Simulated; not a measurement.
The system is BaTiO3.

```
Ba Ti O
1.0
     3.70452   -0.01641    0.18507
    -0.01641    4.18451    0.02529
     0.18591    0.02540    3.89174
Ba Ti O
1 1 3
Direct
  0.00791 0.88261 0.95959
  0.50575 0.42212 0.59783
  0.45838 0.78893 0.98165
  0.55780 0.89570 0.46569
  0.97016 0.51063 0.49524
```

The cell isn't the ideal one: all atoms moved at random, sigma 0.4 Å a component, cell strained at random, sigma 0.06.

Program: an electronic-structure code. Alike in all runs: task band structure; potentials or basis built-in PAW; cell all atoms moved at random, sigma 0.4 Å a component, cell strained at random, sigma 0.06; k mesh 7 × 7 × 7; cutoff (eV) 420; smearing fermi-dirac 0.05 eV.

Order these runs on this cell by their pressure, lowest first.
A. level LDA+U; spin off; U Ti d U = 8 eV; hubbard projectors ortho-atomic (the default); double counting fll (the default)
B. level PBEsol; spin SOC, no magnetisation
C. level LDA+U; spin off; U Ti d U = 2 eV; hubbard projectors ortho-atomic (the default); double counting fll (the default)
D. level LDA+U; spin off; U Ti d U = 5 eV; hubbard projectors ortho-atomic (the default); double counting fll (the default)

C (46.6 GPa), D (48.7 GPa), B (50.5 GPa), A (52.9 GPa).

Caveats: the PAW data sets come from PBE, with cores solved anew for the run's functional, which leaves a small shift of forces and pressure; U without spin polarisation on a metal has little footing (some runs).

Not every run made on this cell is shown here.

Wall time of the runs with 5 atoms in the input: LDA+U band structure (3 runs), 42 s to 4.5 min each on 2 threads of Arm Neoverse V1; PBEsol band structure with spin-orbit coupling, 2.2 min on 2 threads of Intel Xeon Platinum 8259CL (Skylake/Cascade Lake). The times give a sense of scale, and aren't a controlled comparison. The hosts were shared with other jobs. The program was a development build.
